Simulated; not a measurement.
# ScAl: a two-dimensional strain map, part 2 of 2

The task, for ScAl: strain the cell in the xy plane and along z independently.

DFT PBEsol, scalar-relativistic, plane waves, PAW. Earlier steps stand in the parts before.

## (17) At p = 0.000, q = -0.015

input.yaml

```yaml
crystal:
  lattice:
    - [3.37034897, 0.0, 0.0]
    - [0.0, 3.37034897, 0.0]
    - [0.0, 0.0, 3.3197937355]
  atoms:
    - { symbol: Sc, position: [0.5, 0.5, 0.5] }
    - { symbol: Al, position: [0.0, 0.0, 0.0] }
basis:
  ecutwfc: 420
kpoints:
  mp_grid: { grid: [14, 14, 14] }
hamiltonian:
  xc: pbesol
scf:
  occupations: { method: gaussian, width: 0.15 }
output:
  forces: true
  stress: true
  eigenvalues: true
```

On the command line:

```bash
$ dft run input.yaml --threads 1 --pin off --max-ram 2560MiB --backend cpu --events-out ev --progress --plain --runs-dir out
```

Standard output, shortened:

```text
[...]
SCF converged after 6 iterations
Free energy (F): -2636.853960 eV
[...]
E sigma→0 (E₀):  -2636.849519 eV
Entropy (-TS):   -0.008882 eV (-4.441 meV/atom)
Fermi energy:    9.717418 eV
[...]
--- Forces (eV/Å), atoms counted from 1 ---
  atom   1  Sc     0.00000000     0.00000000     0.00000000
  atom   2  Al    -0.00000000     0.00000000     0.00000000
[...]
--- Stress (GPa, compression-positive) ---
       -0.740428       0.000000       0.000000
        0.000000      -0.740428       0.000000
        0.000000       0.000000      -0.359242
  P = ⅓ Tr σ = -0.6134 GPa (-6.134 kbar)
--- Band table (eV; the first three rows and the last of 288) ---
  k-point 0: bands = ["-39.4765", "-18.1584", "-18.1584", "-18.1399", "1.1984", "8.9918", "9.0299", "12.4118", "12.4921", "12.4921", "13.3752"]
[...]
```

It took 3.1 s on 1 thread of Intel Xeon 6975P-C (Granite Rapids), shared host; peak memory 0.42 GiB.

## (18) Point p = 0.000, q = 0.015

Changes to input.yaml since step 17:

```diff
@@ -4,3 +4,3 @@
     - [0.0, 3.37034897, 0.0]
-    - [0.0, 0.0, 3.3197937355]
+    - [0.0, 0.0, 3.4209042045]
   atoms:
```

On the command line:

```bash
$ dft run input.yaml --threads 1 --pin off --max-ram 2560MiB --backend cpu --events-out ev --progress --plain --runs-dir out
```

Standard output, shortened:

```text
[...]
SCF converged after 7 iterations
Free energy (F): -2636.841461 eV
[...]
E sigma→0 (E₀):  -2636.836767 eV
Entropy (-TS):   -0.009388 eV (-4.694 meV/atom)
Fermi energy:    9.378103 eV
[...]
--- Forces (eV/Å), atoms counted from 1 ---
  atom   1  Sc     0.00000000     0.00000000     0.00000000
  atom   2  Al    -0.00000000     0.00000000     0.00000000
[...]
--- Stress (GPa, compression-positive) ---
       -2.749405       0.000000       0.000000
        0.000000      -2.749405       0.000000
        0.000000       0.000000      -3.011056
  P = ⅓ Tr σ = -2.8366 GPa (-28.366 kbar)
--- Band table (eV; the first three rows and the last of 288) ---
  k-point 0: bands = ["-39.9053", "-18.5919", "-18.5750", "-18.5750", "0.9735", "8.7003", "8.7379", "12.0097", "12.0097", "12.0834", "12.7999"]
[...]
```

Wall time 3.4 s (1 thread of Intel Xeon 6975P-C (Granite Rapids), shared host); peak memory 0.43 GiB.

## (19) At p = 0.015, q = -0.030

Changes to input.yaml since step 18:

```diff
@@ -2,5 +2,5 @@
   lattice:
-    - [3.37034897, 0.0, 0.0]
-    - [0.0, 3.37034897, 0.0]
-    - [0.0, 0.0, 3.4209042045]
+    - [3.4209042045, 0.0, 0.0]
+    - [0.0, 3.4209042045, 0.0]
+    - [0.0, 0.0, 3.2692385009]
   atoms:
@@ -20 +20,5 @@
   eigenvalues: true
+  write_density: true
+  write_potential: true
+  elf: true
+  volumetric_format: npy
```

On the command line:

```bash
$ dft run input.yaml --threads 1 --pin off --max-ram 2560MiB --backend cpu --events-out ev --progress --plain --runs-dir out
```

Standard output, shortened:

```text
[...]
SCF converged after 6 iterations
Free energy (F): -2636.846070 eV
[...]
E sigma→0 (E₀):  -2636.841619 eV
Entropy (-TS):   -0.008901 eV (-4.451 meV/atom)
Fermi energy:    9.540236 eV
[...]
--- Forces (eV/Å), atoms counted from 1 ---
  atom   1  Sc     0.00000000     0.00000000     0.00000000
  atom   2  Al    -0.00000000    -0.00000000     0.00000000
[...]
--- Stress (GPa, compression-positive) ---
       -2.102760       0.000000       0.000000
        0.000000      -2.102760       0.000000
        0.000000       0.000000      -0.803629
  P = ⅓ Tr σ = -1.6697 GPa (-16.697 kbar)
--- Band table (eV; the first three rows and the last of 288) ---
  k-point 0: bands = ["-39.6851", "-18.3772", "-18.3772", "-18.3232", "1.0876", "8.8127", "8.9158", "12.1000", "12.3428", "12.3428", "12.9174"]
[...]
```

It took 4.3 s on 1 thread of Intel Xeon 6975P-C (Granite Rapids), shared host; peak memory 0.43 GiB.

Density in a lattice plane of the grid's cell (edges 3.42 and 3.27 Å, at 0.000 of the third edge), which holds Al.

Values in e/Å³, 12 rows by 12 columns:
```
0.07 0.09 0.15 0.21 0.20 0.17 0.16 0.17 0.20 0.21 0.15 0.09
0.12 0.14 0.19 0.21 0.19 0.16 0.15 0.16 0.19 0.21 0.19 0.14
0.20 0.20 0.21 0.19 0.16 0.15 0.14 0.15 0.16 0.19 0.21 0.20
0.21 0.21 0.19 0.17 0.15 0.13 0.13 0.13 0.15 0.17 0.19 0.21
0.19 0.18 0.17 0.15 0.13 0.12 0.12 0.12 0.13 0.15 0.17 0.18
0.18 0.18 0.16 0.14 0.13 0.12 0.12 0.12 0.13 0.14 0.16 0.18
0.19 0.18 0.17 0.15 0.13 0.12 0.12 0.12 0.13 0.15 0.17 0.18
0.21 0.21 0.19 0.17 0.15 0.13 0.13 0.13 0.15 0.17 0.19 0.21
0.20 0.20 0.21 0.19 0.16 0.15 0.14 0.15 0.16 0.19 0.21 0.20
0.12 0.14 0.19 0.21 0.19 0.16 0.15 0.16 0.19 0.21 0.19 0.14
0.07 0.09 0.15 0.21 0.20 0.17 0.16 0.17 0.20 0.21 0.15 0.09
0.06 0.07 0.13 0.20 0.21 0.18 0.17 0.18 0.21 0.20 0.13 0.07
```
Columns run along the first of these edges and rows up along the second, over one cell in 12 and 12 even steps from the bottom left corner. Atoms in the plane (fractional): Al at (0.00, 0.00).

ELF in the same plane.

Values, 12 rows by 12 columns:
```
0.18 0.07 0.20 0.63 0.75 0.72 0.71 0.72 0.75 0.63 0.20 0.07
0.11 0.19 0.45 0.66 0.69 0.66 0.64 0.66 0.69 0.66 0.45 0.19
0.56 0.60 0.65 0.65 0.61 0.55 0.52 0.55 0.61 0.65 0.65 0.60
0.76 0.74 0.69 0.61 0.52 0.43 0.39 0.43 0.52 0.61 0.69 0.74
0.76 0.74 0.67 0.56 0.44 0.34 0.30 0.34 0.44 0.56 0.67 0.74
0.75 0.72 0.66 0.54 0.41 0.31 0.28 0.31 0.41 0.54 0.66 0.72
0.76 0.74 0.67 0.56 0.44 0.34 0.30 0.34 0.44 0.56 0.67 0.74
0.76 0.74 0.69 0.61 0.52 0.43 0.39 0.43 0.52 0.61 0.69 0.74
0.56 0.60 0.65 0.65 0.61 0.55 0.52 0.55 0.61 0.65 0.65 0.60
0.11 0.19 0.45 0.66 0.69 0.66 0.64 0.66 0.69 0.66 0.45 0.19
0.18 0.07 0.20 0.63 0.75 0.72 0.71 0.72 0.75 0.63 0.20 0.07
0.37 0.17 0.13 0.61 0.77 0.75 0.74 0.75 0.77 0.61 0.13 0.17
```
Columns run along the first of these edges and rows up along the second, over one cell in 12 and 12 even steps from the bottom left corner. Atoms in the plane (fractional): Al at (0.00, 0.00).

Both are smooth fields of the valence electrons: close to the nuclei they are not physical.

The highest ELF values outside the cores: 0.77 on the Al–Al line, 1.2 Å from Al.

## (20) p = 0.015, q = 0.000

Changes to input.yaml since step 19:

```diff
@@ -4,3 +4,3 @@
     - [0.0, 3.4209042045, 0.0]
-    - [0.0, 0.0, 3.2692385009]
+    - [0.0, 0.0, 3.37034897]
   atoms:
@@ -20,5 +20 @@
   eigenvalues: true
-  write_density: true
-  write_potential: true
-  elf: true
-  volumetric_format: npy
```

On the command line:

```bash
$ dft run input.yaml --threads 1 --pin off --max-ram 2560MiB --backend cpu --events-out ev --progress --plain --runs-dir out
```

Standard output, shortened:

```text
Warning: RAYON_NUM_THREADS=1 ignored (pool sized by the plan → 1); use --threads N
[...]
[... 4 set-up lines as earlier in the session ...]
[...]
Crystal: 2 atoms, lattice volume = 39.442 Å³
[...]
  atom   1  Sc     0.00000000     0.00000000     0.00000000
  atom   2  Al    -0.00000000    -0.00000000     0.00000000
[...]
--- Stress (GPa, compression-positive) ---
       -3.940712       0.000000       0.000000
        0.000000      -3.940712       0.000000
        0.000000       0.000000      -3.628823
  P = ⅓ Tr σ = -3.8367 GPa (-38.367 kbar)
--- Band table (eV; the first three rows and the last of 288) ---
  k-point 0: bands = ["-40.1156", "-18.7961", "-18.7961", "-18.7796", "0.8651", "8.5589", "8.5931", "11.7738", "11.8481", "11.8481", "12.6880"]
[...]
```

It took 3.2 s on 1 thread of Intel Xeon 6975P-C (Granite Rapids), shared host; peak memory 0.43 GiB.

## (21) Point p = 0.015, q = 0.030

Changes to input.yaml since step 20:

```diff
@@ -4,3 +4,3 @@
     - [0.0, 3.4209042045, 0.0]
-    - [0.0, 0.0, 3.37034897]
+    - [0.0, 0.0, 3.4714594391]
   atoms:
```

On the command line:

```bash
$ dft run input.yaml --threads 1 --pin off --max-ram 2560MiB --backend cpu --events-out ev --progress --plain --runs-dir out
```

Standard output, shortened:

```text
[...]
SCF converged after 7 iterations
Free energy (F): -2636.794148 eV
[...]
E sigma→0 (E₀):  -2636.789023 eV
Entropy (-TS):   -0.010250 eV (-5.125 meV/atom)
Fermi energy:    8.885314 eV
[...]
--- Forces (eV/Å), atoms counted from 1 ---
  atom   1  Sc     0.00000000     0.00000000     0.00000000
  atom   2  Al    -0.00000000     0.00000000     0.00000000
[...]
--- Stress (GPa, compression-positive) ---
       -5.567354       0.000000       0.000000
        0.000000      -5.567354       0.000000
        0.000000       0.000000      -5.777965
  P = ⅓ Tr σ = -5.6376 GPa (-56.376 kbar)
--- Band table (eV; the first three rows and the last of 288) ---
  k-point 0: bands = ["-40.5284", "-19.2124", "-19.1973", "-19.1973", "0.6563", "8.2784", "8.3123", "11.3877", "11.3877", "11.4559", "12.1445"]
[...]
```

Wall time 3.3 s (1 thread of Intel Xeon 6975P-C (Granite Rapids), shared host); peak memory 0.43 GiB.

## (22) Point p = 0.030, q = -0.015

Changes to input.yaml since step 21:

```diff
@@ -2,5 +2,5 @@
   lattice:
-    - [3.4209042045, 0.0, 0.0]
-    - [0.0, 3.4209042045, 0.0]
-    - [0.0, 0.0, 3.4714594391]
+    - [3.4714594391, 0.0, 0.0]
+    - [0.0, 3.4714594391, 0.0]
+    - [0.0, 0.0, 3.3197937355]
   atoms:
```

On the command line:

```bash
$ dft run input.yaml --threads 1 --pin off --max-ram 2560MiB --backend cpu --events-out ev --progress --plain --runs-dir out
```

Standard output, shortened:

```text
Warning: RAYON_NUM_THREADS=1 ignored (pool sized by the plan → 1); use --threads N
[...]
[... 4 set-up lines as earlier in the session ...]
[...]
Crystal: 2 atoms, lattice volume = 40.007 Å³
[...]
  atom   1  Sc     0.00000000     0.00000000     0.00000000
  atom   2  Al    -0.00000000     0.00000000     0.00000000
[...]
--- Stress (GPa, compression-positive) ---
       -5.055985       0.000000       0.000000
        0.000000      -5.055985       0.000000
        0.000000       0.000000      -3.976674
  P = ⅓ Tr σ = -4.6962 GPa (-46.962 kbar)
--- Band table (eV; the first three rows and the last of 288) ---
  k-point 0: bands = ["-40.3160", "-19.0053", "-19.0053", "-18.9571", "0.7622", "8.3890", "8.4806", "11.4789", "11.7032", "11.7032", "12.2536"]
[...]
```

Wall time 3.2 s (1 thread of Intel Xeon 6975P-C (Granite Rapids), shared host); peak memory 0.43 GiB.

## (23) p = 0.030, q = 0.015

Changes to input.yaml since step 22:

```diff
@@ -4,3 +4,3 @@
     - [0.0, 3.4714594391, 0.0]
-    - [0.0, 0.0, 3.3197937355]
+    - [0.0, 0.0, 3.4209042045]
   atoms:
```

On the command line:

```bash
$ dft run input.yaml --threads 1 --pin off --max-ram 2560MiB --backend cpu --events-out ev --progress --plain --runs-dir out
```

Standard output, shortened:

```text
[...]
SCF converged after 7 iterations
Free energy (F): -2636.771426 eV
[...]
E sigma→0 (E₀):  -2636.766180 eV
Entropy (-TS):   -0.010492 eV (-5.246 meV/atom)
Fermi energy:    8.726072 eV
[...]
--- Forces (eV/Å), atoms counted from 1 ---
  atom   1  Sc    -0.00000000    -0.00000000     0.00000000
  atom   2  Al    -0.00000000     0.00000000     0.00000000
[...]
--- Stress (GPa, compression-positive) ---
       -6.537243       0.000000       0.000000
        0.000000      -6.537243       0.000000
        0.000000       0.000000      -6.279587
  P = ⅓ Tr σ = -6.4514 GPa (-64.514 kbar)
--- Band table (eV; the first three rows and the last of 288) ---
  k-point 0: bands = ["-40.7301", "-19.4084", "-19.4084", "-19.3936", "0.5555", "8.1426", "8.1732", "11.1631", "11.2318", "11.2318", "12.0401"]
[...]
```

Run time: 3.6 s. Hardware: 1 thread of Intel Xeon 6975P-C (Granite Rapids), shared host; peak memory 0.43 GiB.

## (24) p = -0.015, q = -0.015

Changes to input.yaml since step 23:

```diff
@@ -2,5 +2,5 @@
   lattice:
-    - [3.4714594391, 0.0, 0.0]
-    - [0.0, 3.4714594391, 0.0]
-    - [0.0, 0.0, 3.4209042045]
+    - [3.3197937355, 0.0, 0.0]
+    - [0.0, 3.3197937355, 0.0]
+    - [0.0, 0.0, 3.3197937355]
   atoms:
```

On the command line:

```bash
$ dft run input.yaml --threads 1 --pin off --max-ram 2560MiB --backend cpu --events-out ev --progress --plain --runs-dir out
```

Standard output, shortened:

```text
[...]
SCF converged after 6 iterations
Free energy (F): -2636.850112 eV
[...]
E sigma→0 (E₀):  -2636.845882 eV
Entropy (-TS):   -0.008459 eV (-4.229 meV/atom)
Fermi energy:    10.068439 eV
[...]
--- Forces (eV/Å), atoms counted from 1 ---
  atom   1  Sc     0.00000000     0.00000000     0.00000000
  atom   2  Al    -0.00000000     0.00000000     0.00000000
[...]
--- Stress (GPa, compression-positive) ---
        1.905172      -0.000000       0.000000
       -0.000000       1.905172       0.000000
       -0.000000       0.000000       1.905172
  P = ⅓ Tr σ = 1.9052 GPa (19.052 kbar)
--- Band table (eV; the first three rows and the last of 120) ---
  k-point 0: bands = ["-39.0363", "-17.7122", "-17.7122", "-17.7122", "1.4343", "9.3107", "9.3107", "12.9083", "12.9083", "12.9083", "13.9781"]
[...]
```

Wall time 1.4 s (1 thread of Intel Xeon 6975P-C (Granite Rapids), shared host); peak memory 0.36 GiB.

## (25) p = -0.015, q = 0.015

Changes to input.yaml since step 24:

```diff
@@ -4,3 +4,3 @@
     - [0.0, 3.3197937355, 0.0]
-    - [0.0, 0.0, 3.3197937355]
+    - [0.0, 0.0, 3.4209042045]
   atoms:
```

On the command line:

```bash
$ dft run input.yaml --threads 1 --pin off --max-ram 2560MiB --backend cpu --events-out ev --progress --plain --runs-dir out
```

Standard output, shortened:

```text
[...]
SCF converged after 6 iterations
Free energy (F): -2636.853038 eV
[...]
E sigma→0 (E₀):  -2636.848685 eV
Entropy (-TS):   -0.008706 eV (-4.353 meV/atom)
Fermi energy:    9.715402 eV
[...]
--- Forces (eV/Å), atoms counted from 1 ---
  atom   1  Sc     0.00000000    -0.00000000     0.00000000
  atom   2  Al     0.00000000     0.00000000     0.00000000
[...]
--- Stress (GPa, compression-positive) ---
       -0.394050       0.000000       0.000000
        0.000000      -0.394050       0.000000
        0.000000       0.000000      -0.949692
  P = ⅓ Tr σ = -0.5793 GPa (-5.793 kbar)
--- Band table (eV; the first three rows and the last of 288) ---
  k-point 0: bands = ["-39.4738", "-18.1731", "-18.1370", "-18.1370", "1.1995", "8.9701", "9.0521", "12.4197", "12.4197", "12.5721", "13.0340"]
[...]
```

It took 3.2 s on 1 thread of Intel Xeon 6975P-C (Granite Rapids), shared host; peak memory 0.42 GiB.

## (26) At p = 0.015, q = -0.015

Changes to input.yaml since step 25:

```diff
@@ -2,5 +2,5 @@
   lattice:
-    - [3.3197937355, 0.0, 0.0]
-    - [0.0, 3.3197937355, 0.0]
-    - [0.0, 0.0, 3.4209042045]
+    - [3.4209042045, 0.0, 0.0]
+    - [0.0, 3.4209042045, 0.0]
+    - [0.0, 0.0, 3.3197937355]
   atoms:
```

On the command line:

```bash
$ dft run input.yaml --threads 1 --pin off --max-ram 2560MiB --backend cpu --events-out ev --progress --plain --runs-dir out
```

Standard output, shortened:

```text
[...]
SCF converged after 7 iterations
Free energy (F): -2636.840261 eV
[...]
E sigma→0 (E₀):  -2636.835623 eV
Entropy (-TS):   -0.009276 eV (-4.638 meV/atom)
Fermi energy:    9.375374 eV
[...]
--- Forces (eV/Å), atoms counted from 1 ---
  atom   1  Sc     0.00000000     0.00000000     0.00000000
  atom   2  Al    -0.00000000    -0.00000000     0.00000000
[...]
--- Stress (GPa, compression-positive) ---
       -3.052046       0.000000       0.000000
        0.000000      -3.052046       0.000000
        0.000000       0.000000      -2.310448
  P = ⅓ Tr σ = -2.8048 GPa (-28.048 kbar)
--- Band table (eV; the first three rows and the last of 288) ---
  k-point 0: bands = ["-39.9026", "-18.5890", "-18.5890", "-18.5544", "0.9746", "8.6848", "8.7535", "11.9358", "12.0909", "12.0909", "12.8009"]
[...]
```

It took 3.3 s on 1 thread of Intel Xeon 6975P-C (Granite Rapids), shared host; peak memory 0.43 GiB.

## (27) At p = 0.015, q = 0.015

Changes to input.yaml since step 26:

```diff
@@ -4,3 +4,3 @@
     - [0.0, 3.4209042045, 0.0]
-    - [0.0, 0.0, 3.3197937355]
+    - [0.0, 0.0, 3.4209042045]
   atoms:
```

On the command line:

```bash
$ dft run input.yaml --threads 1 --pin off --max-ram 2560MiB --backend cpu --events-out ev --progress --plain --runs-dir out
```

Standard output, shortened:

```text
[...]
SCF converged after 7 iterations
Free energy (F): -2636.813672 eV
[...]
E sigma→0 (E₀):  -2636.808643 eV
Entropy (-TS):   -0.010058 eV (-5.029 meV/atom)
Fermi energy:    9.048086 eV
[...]
--- Forces (eV/Å), atoms counted from 1 ---
  atom   1  Sc     0.00000000    -0.00000000    -0.00000000
  atom   2  Al    -0.00000000     0.00000000     0.00000000
[...]
--- Stress (GPa, compression-positive) ---
       -4.776387      -0.000000       0.000000
        0.000000      -4.776387       0.000000
        0.000000       0.000000      -4.776387
  P = ⅓ Tr σ = -4.7764 GPa (-47.764 kbar)
--- Band table (eV; the first three rows and the last of 120) ---
  k-point 0: bands = ["-40.3243", "-18.9989", "-18.9989", "-18.9989", "0.7591", "8.4347", "8.4347", "11.6137", "11.6137", "11.6137", "12.5787"]
[...]
```

Run time: 1.7 s. Hardware: 1 thread of Intel Xeon 6975P-C (Granite Rapids), shared host; peak memory 0.36 GiB.

## (28) All points together

Energy above the undisturbed cell in meV/atom; points alike by symmetry are filled in, and a dash was not computed:

```
 p \ q  -0.030  -0.015  0.000  0.015  0.030
-0.030    20.9    11.7    5.4    1.8    0.6
-0.015     4.8     0.0   -2.0   -1.5    1.2
 0.000    -1.2    -1.9    0.0    4.3   10.7
 0.015     2.0     4.9   10.4   18.2   28.0
 0.030    13.4    19.6   28.4   39.3   52.2
```

Pressure in GPa:

```
 p \ q  -0.030  -0.015  0.000  0.015  0.030
-0.030     6.4     4.8    3.4    2.0    0.8
-0.015     3.3     1.9    0.6   -0.6   -1.7
 0.000     0.6    -0.6   -1.8   -2.8   -3.8
 0.015    -1.7    -2.8   -3.8   -4.8   -5.6
 0.030    -3.7    -4.7   -5.6   -6.5   -7.2
```

## (29) Summary of results

The summary covers parts 1 to 2.

| quantity | value |
| --- | --- |
| highest point | 52.2 meV/atom at (p, q) = (0.030, 0.030) |
| lowest point away from the origin | -2.0 meV/atom at (-0.015, 0.000) |

What this shows: Of the points run, the lowest is (-0.015, 0.000), 2.0 meV/atom below the undisturbed cell, which was taken as given and not relaxed at this level. At |p| = |q| = 0.030, points where p and q have the same sign cost 36.5 meV/atom on average, those of opposite sign 7.0: stretching in the plane is cheaper with a contraction along z.
